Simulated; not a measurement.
A run of the program is set up as follows.

The input input.yaml:

```yaml
crystal:
  lattice:
    - [2.6949279053, 0.0, 0.0]
    - [-1.3474639526, 2.3338760273, 0.0]
    - [0.0, 0.0, 4.183618]
  atoms:
    - { symbol: Mo, position: [0.3333333333, 0.6666666667, 0.0], spin: 1.0 }
    - { symbol: Co, position: [0.6666666667, 0.3333333333, 0.5], spin: 2.0 }
hamiltonian:
  xc: pbe
  pseudopotentials: { kind: paw }
magnetization:
  spin_polarized: true
kpoints:
  mp_grid: { grid: [11, 11, 7] }
scf:
  occupations: { method: gaussian, width: 0.013 }
output:
  forces: true
  stress: true
  eigenvalues: true
```

Potentials or basis: built-in PAW.

Launch:

```bash
$ dft run input.yaml --threads 2 --pin off --max-ram 5632MiB --backend cpu --events-out ev --progress --plain --runs-dir out
```

Problem. What does it give for the net moment?

Solution. 0.59 μB per cell.

Problem. What does it give for the pressure?

Solution. 2.1 GPa.

Stress tensor (GPa, compression positive):
```
1.16 0.00 0.00
0.00 1.16 0.00
0.00 0.00 4.06
```

Cost: the PBE single point behind this (2 atoms in its input) needed 11 s of wall time on 2 threads of Intel Xeon at 2.5 GHz (Skylake/Cascade Lake), with a peak memory of 0.4 GiB. The host was shared, and the program was a development build.
